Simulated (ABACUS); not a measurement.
# MoPd under changes of volume

One of the cells (15.434 Å³/atom); the others are scaled copies at fixed shape and fractional positions:

```xyz
2
Lattice="2.7939 0.0000 0.0000 -1.3969 2.4196 0.0000 0.0000 0.0000 4.5664" Properties=species:S:1:pos:R:3 pbc="T T T"
Pd    0.0000    1.6131    0.0000
Mo    1.3969    0.8065    2.2832
```

The cell comes from a database or a generator and needn't be the stable form of this composition.

| Item | Value |
| --- | --- |
| Program | ABACUS 3.10.1 |
| Functional | PBEsol |
| Potentials or basis | PseudoDojo NC SR 0.4.1 PBEsol standard |
| Cutoff | 1116 eV |
| Density cutoff | 4463 eV |
| Basis | plane waves |
| k mesh | 11 × 11 × 6 |
| Occupations | fermi-dirac, width 0.05 eV |
| Spin | no spin polarisation |

```csv
volume (Å³/atom),energy over the lowest point (meV/atom),pressure (GPa)
14.508,?,?
14.817,0.00,-1.1
15.126,7.04,-6.0
15.434,22.94,-10.3
15.743,46.67,-14.2
16.052,77.34,-17.5
16.361,114.14,-20.5
```

**Question.** What does the run at 14.508 Å³/atom give?

**Answer.** Energy over the lowest point 2.95 meV/atom; pressure 4.4 GPa.

Worked out: A Birch-Murnaghan fit of order 3 (a polynomial in V^(-2/3)) to the other rows has its minimum at 14.75 Å³/atom, just outside them, with B0 = V·E''(V) = 255 GPa and B' = 4.9 at fixed shape and positions, which overstates the stiffness. It gives 2.98 meV/atom at 14.508 Å³/atom, against the run's 2.95, and -dE/dV = 4.4 GPa, against 4.4.

Energies are extrapolated to zero smearing.

Caveats: this set's palladium file may shift the pressure by some GPa.

Time and hardware: 7 timed runs behind this (PBEsol equation of state; inputs of 2 atoms) took 7.8 to 15 s of wall time each (median 8.7 s), on 4 MPI ranks of Intel Xeon Platinum 8488C (Sapphire Rapids). Launch command: `OMP_NUM_THREADS=1 mpirun -np 4 abacus > log`. The hosts were shared with other jobs, which can slow a run.
